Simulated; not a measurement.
# GdTiSi (P4/nmm): the equilibrium volume, part 2 of 3

Aim: the volume at which the pressure of GdTiSi (P4/nmm) vanishes.

DFT r²SCAN, scalar-relativistic, plane waves, PAW (the target; the first runs use scalar-relativistic PBE). The steps go on from the part before.

## Step 3: First run at r²SCAN

input.yaml

```yaml
crystal:
  lattice:
    - [4.0536288298, 0.0, 0.0]
    - [0.0, 4.0536288298, 0.0]
    - [0.0, 0.0, 7.6369875239]
  atoms:
    - { symbol: Gd, position: [0.5, 0.0, 0.6517286997], spin: 7.0 }
    - { symbol: Gd, position: [0.0, 0.5, 0.3482713003], spin: 7.0 }
    - { symbol: Ti, position: [0.0, 0.0, 0.0] }
    - { symbol: Ti, position: [0.5, 0.5, 0.0] }
    - { symbol: Si, position: [0.5, 0.0, 0.2301712369] }
    - { symbol: Si, position: [0.0, 0.5, 0.7698287631] }
basis:
  ecutwfc: 500
  ecutrho_ratio: 4
kpoints:
  mp_grid: { grid: [8, 8, 4] }
hamiltonian:
  xc: r2scan
scf:
  occupations: { method: gaussian, width: 0.05 }
output:
  forces: true
  stress: true
  eigenvalues: true
  populations: true
magnetization:
  spin_polarized: true
relax:
  f_tol: 0.02
  max_steps: 40
  cell: { stress_tol: 0.2, fix: [volume] }
```

Run with:

```bash
> dft run input.yaml --threads 4 --pin off --max-ram 8192MiB --backend cpu --events-out ev --progress --plain --runs-dir out
```

Output:

```text
Warning: RAYON_NUM_THREADS=4 ignored (pool sized by the plan → 4); use --threads N
Gd: projections on atomic orbitals take those of the free atom [Kr 4d10] 4f7 5s2 5p6 5d1 6s2, of charge +0.00 (hamiltonian.pseudopotentials.projection_atoms); the dataset's partial waves leave at most 2.5e-4 of an orbital's norm unspanned inside its sphere
Engine: dft, aarch64-unknown-linux-gnu
Pseudopotentials: kind: paw
Pseudopotential: Gd, paw, valence charge 18, recommended cutoff 500 eV (meta_gga), Gd.paw
Pseudopotential: Ti, paw, valence charge 12, recommended cutoff 500 eV (meta_gga), Ti.paw
Pseudopotential: Si, paw, valence charge 4, recommended cutoff 500 eV (meta_gga), Si.paw
Functional definition: r2SCAN
  parameter k0 = 0.174
  parameter k1 = 0.065
  parameter a1 = 4.9479
  exchange = r2scan_x(k0 = k0, k1 = k1, a1 = a1)
  correlation = r2scan_c
Crystal: 6 atoms, lattice volume = 125.490 Å³
Basis set: ecut = 500 eV, 3235 PW (Γ), exchange–correlation on 120×120×240 points (64 copies of the dense FFT grid, shifted against one another)
Bands: 50, of which v1, the nominal top of the filled ones, is band 34 counted from 1 (33 counted from 0)
Symmetry: 16 space group operations
Space group: P4/nmm (ITA 129), of the structure as read, at distance tolerance 5.0e-5 Å
Magnetic group: BNS 129.411 (UNI 1071), of the structure as read, at distance tolerance 5.0e-5 Å
k-points: 45 of 256
Non-local potential: Gd, projectors of the file, l = 0: 3, l = 1: 2, l = 2: 2, l = 3: 3
Non-local potential: Ti, projectors of the file, l = 0: 3, l = 1: 2, l = 2: 3, l = 3: 1
Non-local potential: Si, projectors of the file, l = 0: 2, l = 1: 2, l = 2: 2
PAW form: soft (Blöchl's): semilocal exchange-correlation on the pseudo side does not see the compensation charge
PAW frozen core: Gd, regenerated for the run's functional (the file was generated under x = pbe(κ = 0.804, μ = 0.2195149727645171), c = pbe(β = 0.06672455060314922))
PAW frozen core: Ti, regenerated for the run's functional (the file was generated under x = pbe(κ = 0.804, μ = 0.2195149727645171), c = pbe(β = 0.06672455060314922))
PAW frozen core: Si, regenerated for the run's functional (the file was generated under x = pbe(κ = 0.804, μ = 0.2195149727645171), c = pbe(β = 0.06672455060314922))
PAW one-centre angular grid: Gd, 2702 points (default); XC on 224 Gauss nodes
PAW one-centre angular grid: Ti, 590 points (default); XC on 160 Gauss nodes
PAW one-centre angular grid: Si, 302 points (default); XC on 160 Gauss nodes
Initial density: superposition of atomic densities (chi_scale 0.1, normalization cell)
Starting moments: Σ|m| = 14 μB on 2 of 6 sites
Initial wavefunctions: pseudopotential atomic-orbital guess
Functional: x = r2scan, c = r2scan; τ floored in thin density (d = 2e-4 eV/Å³)
SCF iter   1: F=—  HF=-24982.775581 eV  |F-HF|=—  |Δ(HF+E_count)|=         —  Δρ=4.45e-2 (↑2.03e-2 ↓4.45e-2)  dr2=1.29e1  dr2_τ=3.96e-2  dr2_m=6.06e-1  M=14.207 μB ∫|m|=14.396 μB  β_m=1.00  ethr=3.10e-3  ⟨swp⟩=7.0  Hψ=19658  notcnv=0  defer=5
Mixer restart at iter 1: flushing history
preconditioner: auto → Kerker (q_TF=auto, 2.463 Å⁻¹)  [metal: Δε(μ)=0.012 eV  Ē_g=9.857 eV  σ=0.050 eV  W_gap=0.13  n_scr=36 (ndim 8)  ℏωp=23.0 eV  f_vac=0.000  D(μ)=4.84/eV (n_scr^D=38)]
spin=Collinear: Kerker preconditioning applied to the charge; magnetization (m = ρ↑ − ρ↓) channel mixes plain (no charge-response kernel on spin).
SCF iter   2: F=—  HF=-24983.220316 eV  |F-HF|=—  |Δ(HF+E_count)|=   4.45e-1  Δρ=2.34e-2 (↑1.72e-2 ↓2.34e-2)  dr2=8.62e0  dr2_τ=8.02e-3  dr2_m=3.36e-2  M=14.290 μB ∫|m|=14.615 μB  β_m=1.00  ethr=3.10e-3  ⟨swp⟩=3.4  Hψ=9869  notcnv=0  defer=358  κ⁻¹=1.0e0(r=1)
SCF iter   3: F=—  HF=-24983.333022 eV  |F-HF|=—  |Δ(HF+E_count)|=   1.13e-1  Δρ=1.13e-2 (↑1.13e-2 ↓8.57e-3)  dr2=4.51e-1  dr2_τ=1.79e-2  dr2_m=6.59e-2  M=14.828 μB ∫|m|=15.519 μB  β_m=1.00  ethr=3.10e-3  ⟨swp⟩=4.0  Hψ=10404  notcnv=0  defer=357  κ⁻¹=4.6e-2(r=2)
SCF iter   4: F=—  HF=-24983.492822 eV  |F-HF|=—  |Δ(HF+E_count)|=   1.60e-1  Δρ=6.12e-3 (↑6.12e-3 ↓3.95e-3)  dr2=8.11e-2  dr2_τ=1.27e-3  dr2_m=1.04e-2  M=14.906 μB ∫|m|=16.007 μB  β_m=1.00  ethr=6.64e-4  ⟨swp⟩=3.0  Hψ=9688  notcnv=0  defer=309  κ⁻¹=9.6e-3(r=3)
SCF iter   5: F=—  HF=-24983.518242 eV  |F-HF|=—  |Δ(HF+E_count)|=   2.54e-2  Δρ=4.67e-3 (↑4.67e-3 ↓3.23e-3)  dr2=2.57e-2  dr2_τ=6.79e-4  dr2_m=1.07e-2  M=14.658 μB ∫|m|=16.426 μB  β_m=1.00  ethr=1.19e-4  ⟨swp⟩=2.9  Hψ=8989  notcnv=0  defer=309  κ⁻¹=6.0e-4(r=4)
SCF iter   6: F=—  HF=-24983.559180 eV  |F-HF|=—  |Δ(HF+E_count)|=   4.09e-2  Δρ=1.67e-3 (↑1.41e-3 ↓1.67e-3)  dr2=7.72e-3  dr2_τ=1.06e-4  dr2_m=9.97e-4  M=14.360 μB ∫|m|=16.775 μB  β_m=1.00  ethr=3.78e-5  ⟨swp⟩=2.8  Hψ=9602  notcnv=0  defer=320  κ⁻¹=4.6e-4(r=5)
SCF iter   7: F=—  HF=-24983.618621 eV  |F-HF|=—  |Δ(HF+E_count)|=         —  Δρ=3.88e-3 (↑3.88e-3 ↓3.28e-3)  dr2=7.75e-3  dr2_τ=6.98e-4  dr2_m=1.31e-2  M=13.990 μB ∫|m|=17.112 μB  β_m=1.00  ethr=1.14e-5  ⟨swp⟩=2.0  Hψ=7913  notcnv=0  defer=320
Mixer restart at iter 7: flushing history
SCF iter   8: F=—  HF=-24983.634553 eV  |F-HF|=—  |Δ(HF+E_count)|=         —  Δρ=3.68e-3 (↑3.33e-3 ↓3.68e-3)  dr2=6.15e-3  dr2_τ=6.62e-4  dr2_m=1.21e-2  M=13.713 μB ∫|m|=17.321 μB  β_m=1.00  ethr=1.14e-5  ⟨swp⟩=2.0  Hψ=7465  notcnv=0  defer=323
Mixer restart at iter 8: flushing history
SCF iter   9: F=—  HF=-24983.634904 eV  |F-HF|=—  |Δ(HF+E_count)|=   3.51e-4  Δρ=2.40e-3 (↑1.77e-3 ↓2.40e-3)  dr2=5.66e-3  dr2_τ=1.92e-4  dr2_m=3.23e-3  M=13.562 μB ∫|m|=17.428 μB  β_m=1.00  ethr=9.05e-6  ⟨swp⟩=2.1  Hψ=7837  notcnv=0  defer=323  κ⁻¹=1.0e0(r=1)
SCF iter  10: F=—  HF=-24983.628879 eV  |F-HF|=—  |Δ(HF+E_count)|=   6.03e-3  Δρ=1.09e-3 (↑9.48e-4 ↓1.09e-3)  dr2=3.44e-3  dr2_τ=1.91e-5  dr2_m=1.33e-4  M=13.458 μB ∫|m|=17.512 μB  β_m=1.00  ethr=8.32e-6  ⟨swp⟩=2.3  Hψ=8312  notcnv=0  defer=325  κ⁻¹=3.9e-2(r=2)
SCF iter  11: F=—  HF=-24983.633433 eV  |F-HF|=—  |Δ(HF+E_count)|=   4.55e-3  Δρ=1.01e-3 (↑9.76e-4 ↓1.01e-3)  dr2=1.25e-3  dr2_τ=4.49e-5  dr2_m=7.55e-4  M=13.498 μB ∫|m|=17.484 μB  β_m=1.00  ethr=5.05e-6  ⟨swp⟩=2.0  Hψ=8095  notcnv=0  defer=327  κ⁻¹=1.4e-2(r=3)
SCF iter  12: F=—  HF=-24983.633593 eV  |F-HF|=—  |Δ(HF+E_count)|=   1.60e-4  Δρ=5.10e-4 (↑3.33e-4 ↓5.10e-4)  dr2=2.54e-4  dr2_τ=1.10e-5  dr2_m=1.48e-4  M=13.459 μB ∫|m|=17.523 μB  β_m=1.00  ethr=1.84e-6  ⟨swp⟩=2.3  Hψ=7968  notcnv=0  defer=331  κ⁻¹=6.5e-3(r=4)
SCF iter  13: F=—  HF=-24983.633676 eV  |F-HF|=—  |Δ(HF+E_count)|=   8.26e-5  Δρ=3.76e-4 (↑2.82e-4 ↓3.76e-4)  dr2=1.02e-4  dr2_τ=6.47e-6  dr2_m=1.05e-4  M=13.471 μB ∫|m|=17.514 μB  β_m=1.00  ethr=3.73e-7  ⟨swp⟩=2.1  Hψ=7785  notcnv=0  defer=329  κ⁻¹=9.6e-4(r=5)
SCF iter  14: F=—  HF=-24983.633594 eV  |F-HF|=—  |Δ(HF+E_count)|=   8.17e-5  Δρ=2.02e-4 (↑1.38e-4 ↓2.02e-4)  dr2=5.93e-5  dr2_τ=1.59e-6  dr2_m=2.36e-5  M=13.475 μB ∫|m|=17.511 μB  β_m=1.00  ethr=1.50e-7  ⟨swp⟩=2.0  Hψ=6100  notcnv=0  defer=329  κ⁻¹=3.3e-4(r=6)
SCF iter  15: F=—  HF=-24983.633555 eV  |F-HF|=—  |Δ(HF+E_count)|=   3.95e-5  Δρ=1.82e-4 (↑1.62e-4 ↓1.82e-4)  dr2=1.30e-5  dr2_τ=1.72e-6  dr2_m=3.17e-5  M=13.470 μB ∫|m|=17.515 μB  β_m=1.00  ethr=8.71e-8  ⟨swp⟩=2.0  Hψ=7401  notcnv=0  defer=329  κ⁻¹=1.2e-4(r=7)
SCF iter  16: F=—  HF=-24983.633563 eV  |F-HF|=—  |Δ(HF+E_count)|=   8.49e-6  Δρ=1.96e-5 (↑1.94e-5 ↓1.96e-5)  dr2=1.05e-6  dr2_τ=1.15e-8  dr2_m=1.51e-7  M=13.475 μB ∫|m|=17.509 μB  β_m=1.00  ethr=1.90e-8  ⟨swp⟩=2.4  Hψ=7701  notcnv=0  defer=329  κ⁻¹=2.2e-5(r=8)
SCF iter  17: F=—  HF=-24986.909401 eV  |F-HF|=—  |Δ(HF+E_count)|=         —  Δρ=5.42e-2 (↑5.27e-2 ↓5.42e-2)  dr2=3.22e-2  dr2_τ=1.73e-1  dr2_m=3.28e0  M=17.972 μB ∫|m|=18.074 μB  β_m=1.00  ethr=1.54e-9  ⟨swp⟩=2.5  Hψ=7727  notcnv=0  defer=329
Mixer restart at iter 17: flushing history
SCF iter  18: F=—  HF=-24983.535172 eV  |F-HF|=—  |Δ(HF+E_count)|=    3.37e0  Δρ=7.44e-3 (↑7.01e-3 ↓7.44e-3)  dr2=1.04e-2  dr2_τ=2.48e-3  dr2_m=5.74e-2  M=17.244 μB ∫|m|=17.516 μB  β_m=1.00  ethr=7.35e-5  ⟨swp⟩=4.6  Hψ=12589  notcnv=0  defer=330
SCF iter  19: F=—  HF=-24983.599185 eV  |F-HF|=—  |Δ(HF+E_count)|=   6.40e-2  Δρ=2.11e-3 (↑2.11e-3 ↓1.77e-3)  dr2=2.46e-3  dr2_τ=1.14e-4  dr2_m=3.87e-3  M=17.168 μB ∫|m|=17.518 μB  β_m=1.00  ethr=1.52e-5  ⟨swp⟩=2.8  Hψ=9601  notcnv=0  defer=292  κ⁻¹=1.0e0(r=1)
SCF iter  20: F=—  HF=-24983.614371 eV  |F-HF|=—  |Δ(HF+E_count)|=   1.52e-2  Δρ=1.18e-3 (↑1.18e-3 ↓1.07e-3)  dr2=1.18e-3  dr2_τ=5.47e-5  dr2_m=1.26e-3  M=17.212 μB ∫|m|=17.589 μB  β_m=1.00  ethr=3.61e-6  ⟨swp⟩=2.7  Hψ=8733  notcnv=0  defer=292  κ⁻¹=2.0e-2(r=2)
SCF iter  21: F=—  HF=-24983.618376 eV  |F-HF|=—  |Δ(HF+E_count)|=         —  Δρ=5.23e-4 (↑5.23e-4 ↓4.51e-4)  dr2=8.69e-4  dr2_τ=9.83e-6  dr2_m=1.53e-4  M=17.309 μB ∫|m|=17.701 μB  β_m=1.00  ethr=1.74e-6  ⟨swp⟩=2.8  Hψ=8583  notcnv=0  defer=292
Mixer restart at iter 21: flushing history
SCF iter  22: F=—  HF=-24983.618792 eV  |F-HF|=—  |Δ(HF+E_count)|=         —  Δρ=4.39e-4 (↑4.39e-4 ↓3.35e-4)  dr2=4.18e-4  dr2_τ=7.08e-6  dr2_m=1.02e-4  M=17.341 μB ∫|m|=17.737 μB  ethr=1.28e-6  ⟨swp⟩=2.1  Hψ=6566  notcnv=0  defer=289
Mixer restart at iter 22: flushing history
SCF iter  23: F=—  HF=-24983.633565 eV  |F-HF|=—  |Δ(HF+E_count)|=         —  Δρ=1.45e-5 (↑1.04e-5 ↓1.45e-5)  dr2=4.28e-7  dr2_τ=7.17e-9  dr2_m=9.86e-8  M=13.476 μB ∫|m|=17.508 μB  β_m=1.00  ethr=1.54e-9  ⟨swp⟩=6.2  Hψ=13863  notcnv=0  defer=294
SCF iter  24: F=—  HF=-24983.633566 eV  |F-HF|=—  |Δ(HF+E_count)|=   6.68e-7  Δρ=8.47e-6 (↑6.87e-6 ↓8.47e-6)  dr2=3.64e-7  dr2_τ=1.66e-9  dr2_m=8.80e-9  M=13.476 μB ∫|m|=17.509 μB  β_m=1.00  ethr=6.30e-10  ⟨swp⟩=2.0  Hψ=7641  notcnv=0  defer=294  κ⁻¹=1.0e0(r=1)
SCF iter  25: F=—  HF=-24983.633566 eV  |F-HF|=—  |Δ(HF+E_count)|=   2.64e-7  Δρ=4.91e-6 (↑4.91e-6 ↓4.72e-6)  dr2=1.63e-7  dr2_τ=5.51e-10  dr2_m=1.34e-9  M=13.476 μB ∫|m|=17.509 μB  β_m=1.00  ethr=5.36e-10  ⟨swp⟩=2.0  Hψ=6128  notcnv=0  defer=294  κ⁻¹=2.6e-1(r=2)
SCF iter  26: F=—  HF=-24983.633566 eV  |F-HF|=—  |Δ(HF+E_count)|=   6.12e-8  Δρ=2.15e-6 (↑2.15e-6 ↓2.08e-6)  dr2=3.33e-8  dr2_τ=1.17e-10  dr2_m=2.78e-10  M=13.476 μB ∫|m|=17.509 μB  β_m=1.00  ethr=2.40e-10  ⟨swp⟩=2.0  Hψ=6569  notcnv=0  defer=294  κ⁻¹=1.2e-2(r=3)
SCF iter  27: F=—  HF=-24983.633566 eV  |F-HF|=—  |Δ(HF+E_count)|=  9.86e-10  Δρ=1.48e-6 (↑1.38e-6 ↓1.48e-6)  dr2=1.14e-8  dr2_τ=1.20e-10  dr2_m=7.56e-11  M=13.476 μB ∫|m|=17.509 μB  β_m=1.00  ethr=4.89e-11  ⟨swp⟩=2.1  Hψ=6577  notcnv=0  defer=294  κ⁻¹=9.9e-3(r=4)
SCF iter  28: F=-24983.633566 eV  HF=-24983.633566 eV  |F-HF|=8.62e-9  |Δ(HF+E_count)|=   2.33e-8  Δρ=1.02e-6 (↑8.39e-7 ↓1.02e-6)  dr2=1.15e-8  dr2_τ=3.56e-11  dr2_m=1.32e-10  M=13.476 μB ∫|m|=17.509 μB  ethr=1.68e-11  ⟨swp⟩=10.1  Hψ=20682  notcnv=0
SCF 1 converged in 28 iterations: F = -24983.633566 eV  dr2 = 1.15e-8
relax step   1: F+E_penalty+E_count = -24983.63356587 eV  Δ(F+E_penalty+E_count) = +0.000e0 eV  max|allowed force component| = 2.786e-1 eV/Å  Δτ_max = 0.0000 Å  P = +0.639 GPa  Ω = 125.490 Å³  fix = [volume]  reactions: volume +0.639 GPa  (28 SCF iters, dr2 threshold 1.00e-7 eV, accepted)
[... 22 lines left out ...]
relax step   2: F+E_penalty+E_count = -24983.63646956 eV  Δ(F+E_penalty+E_count) = -2.904e-3 eV  max|allowed force component| = 4.168e-1 eV/Å  Δτ_max = 0.0880 Å  P = +0.018 GPa  Ω = 125.490 Å³  energy of the carried Pulay correction = +1.557e-17 eV  fix = [volume]  reactions: volume +0.018 GPa  (13 SCF iters, dr2 threshold 6.00e-7 eV, accepted)
[... 19 lines left out ...]
relax step   3: F+E_penalty+E_count = -24983.66173141 eV  Δ(F+E_penalty+E_count) = -2.526e-2 eV  max|allowed force component| = 1.503e-2 eV/Å  Δτ_max = 0.0540 Å  P = +0.425 GPa  Ω = 125.490 Å³  energy of the carried Pulay correction = +1.557e-17 eV  fix = [volume]  reactions: volume +0.425 GPa  (14 SCF iters, dr2 threshold 6.00e-7 eV, accepted)
[... 28 lines left out ...]
relax step   4: F+E_penalty+E_count = -24983.66175128 eV  Δ(F+E_penalty+E_count) = -1.988e-5 eV  max|allowed force component| = 1.505e-2 eV/Å  Δτ_max = 0.0000 Å  P = +0.425 GPa  Ω = 125.490 Å³  fix = [volume]  reactions: volume +0.425 GPa  stress off target by 2.29e-2 GPa on what of the cell is left free  SCF on the basis re-selected at this cell (its energy is not comparable with the rows above)  (20 SCF iters)
basis re-selected at this cell: Δ(F+E_penalty+E_count) = -1.988e-5 eV, ΔP = +0.000 GPa vs the last step (what re-selecting the basis moved, of the pressure what is left beyond the Pulay correction that the steps carried, after the strain that the cell walked since its last selection, with what the two solves' SCF thresholds leave and, on support functions, any second-order correction that the steps lacked; it is no measure of the basis error at this ecutwfc). This SCF's stress stands 2.29e-2 GPa from its target on what of the cell is left free (relax.cell.stress_tol is 2.00e-1 GPa) and its largest allowed force component is 1.51e-2 eV/Å (relax.f_tol is 2.00e-2 eV/Å): within both
SCF converged after 20 iterations
Stability not checked: this state was not tested for a lower state beside it, because the mixer in use, unlike msr1, does not test its closes by its own steps (another_mixer; see scf.mixing.algorithm and scf.lower_state_search)
Magnetization: 13.3272 μB (40.6636 up, 27.3364 down)
Absolute magnetization: 17.6690 μB (∫|ρ↑−ρ↓|, with the PAW one-centre terms)
Spin contamination: 1.9175 ħ² per cell (⟨S²⟩ above its minimum at these occupations)
Per-site moments (μB) at R_I (Å): [(7.2493882339299445, 1.235936358104914), (7.249388233929946, 1.2359363581049145), (-0.7881485595723718, 1.1100218872987142), (-0.7881485595723717, 1.1100218872987142), (-0.03916483353622989, 1.1100218872987144), (-0.03916483353622986, 1.1100218872987142)]
Free energy (F): -24983.661751 eV
Harris-Foulkes:  -24983.661751 eV  (|F-HF|=2.11e-10)
Internal energy: -24983.658275 eV  (E = F + TS)
E sigma→0 (E₀):  -24983.660013 eV
Entropy (-TS):   -0.003476 eV (-0.579 meV/atom)
Fermi energy:    12.108672 eV
--- Per-component energies (eV) ---
  E_band       = -390.934797
  E_kinetic    = 1437.279763
  E_local      = -6158.003849  (includes V_loc(G=0)·N_el)
  E_nonlocal   = 631.291701
  E_hartree    = 2568.092192
  E_xc         = -744.270550
  E_vxc        = -936.568857  (∫ρ·V_xc dr)
  E_paw        = -16087.466017  (= ΣΔE_a)
  E_vpaw       = -553.809268  (= ΣTr[D̂ρ^β])
  E_aug_tail   = 0.000188  (compensation charges beyond the density's cutoff)
  E_vtau       = 52.690890  (kinetic-family band-sum trace: ∫τ·v_τ [+ j·A + Jᵃ·Aᵃ] dr)
  E_ewald      = -6630.600572
  E_core_change = 0.018870  (= ΣΔE_core)
  E_smearing   = -0.003476  (= −TS)
  E_closure    = 0.000000  (closes the sum)
  Σ components = -24983.661751   (vs F -24983.661751, Δ=0.00e0)
--- Forces (eV/Å), atoms counted from 1 ---
  atom   1  Gd     0.00000000     0.00000000    -0.00415934
  atom   2  Gd    -0.00000000     0.00000000     0.00415934
  atom   3  Ti     0.00000000     0.00000000    -0.00000000
  atom   4  Ti    -0.00000000     0.00000000    -0.00000000
  atom   5  Si     0.00000000     0.00000000     0.01505368
  atom   6  Si    -0.00000000     0.00000000    -0.01505368
  max |Σ_I F_I| component: 2.95e-17 eV/Å
--- Stress (GPa, compression-positive) ---
        0.413557      -0.000000       0.000000
       -0.000000       0.413557      -0.000000
        0.000000      -0.000000       0.447948
  P = ⅓ Tr σ = 0.4250 GPa (4.250 kbar)
--- Band table (eV; the first three rows and the last of 90) ---
  k-point 0 ↑: bands = ["-46.3062", "-46.2037", "-34.3528", "-34.3141", "-21.6216", "-21.6216", "-21.5464", "-21.4312", "-21.2586", "-21.2586", "-11.2010", "-11.1437", "-11.1437", "-10.9869", "-10.9869", "-10.9762", "3.0550", "4.2794", "7.1471", "7.1614", "7.1614", "7.1802", "7.1805", "7.1805", "7.2009", "7.2143", "7.2169", "7.2348", "7.2348", "7.2382", "7.2382", "7.2452", "7.8291", "9.5213", "10.5740", "10.5740", "10.6482", "11.0267", "12.1308", "12.1308", "12.4087", "12.5420", "12.8006", "13.8953", "13.8953", "14.6846", "14.6965", "14.9525", "15.4160", "15.4160"]
[... 3 lines left out ...]
--- Relaxed structure (3 steps of the walk, 3 accepted, 1 SCFs on fresh bases) ---
  F+E_penalty+E_count = -24983.66175128 eV   max|allowed force component| = 1.505e-2 eV/Å   (the final SCF, on the basis selected at the relaxed cell)
  cell:  # Å, volume = 125.4903 Å³
    - [4.017972199523505, -7.406983801730095e-34, 0.0]
    - [-7.406983801730095e-34, 4.017972199523505, 0.0]
    - [0.0, 0.0, 7.773134566180638]
  atoms:
    - { symbol: Gd, position: [0.5, 1.3300676954277369e-36, 0.6472784076639349] }
    - { symbol: Gd, position: [-7.547360876380712e-36, 0.5, 0.35272159233606537] }
    - { symbol: Ti, position: [5.81517969163759e-36, -1.2682040816869212e-36, -4.7322419086167834e-21] }
    - { symbol: Ti, position: [0.5, 0.5, -4.732241908616833e-21] }
    - { symbol: Si, position: [0.5, 2.165226480928812e-37, 0.23032172995636052] }
    - { symbol: Si, position: [6.186361374082472e-37, 0.5, 0.7696782700436395] }
--- Löwdin populations: 6 sites ---
  site symbol       q [e]    m [muB]
     0     Gd     17.7631     7.7323
     1     Gd     17.7631     7.7323
     2     Ti     11.4192    -1.0269
     3     Ti     11.4192    -1.0269
     4     Si      4.6190    -0.0458
     5     Si      4.6190    -0.0458
  spilling = 0.005847 (of n_electrons = 68.000000)
```

Wall time 2.4 min (4 threads of Arm Neoverse V2, shared host); peak memory 1.3 GiB.

Step by step:

| step | energy from step 1 (meV/atom) | largest force component (eV/Å) | pressure (GPa) | volume (Å³/atom) |
| --- | --- | --- | --- | --- |
| 1 | 0.0 | 0.279 | 0.64 | 20.915 |
| 2 | -0.5 | 0.417 | 0.02 | 20.915 |
| 3 | -4.7 | 0.015 | 0.43 | 20.915 |
| 4 | -4.7 | 0.015 | 0.43 | 20.915 |

Step 1 is the start. Step 4 repeats the geometry before it on a plane-wave basis chosen anew for the final cell, which leaves the energy as it was. The run keeps the 16 symmetry operations that it found, so it can't reach a distortion that breaks them.

Result: volume 20.915 Å³/atom, pressure 0.43 GPa, a metal on this mesh, moments in the atoms' spheres Gd 7.25; Ti -0.79 μB.

(Part 2 of 3 ends here.)
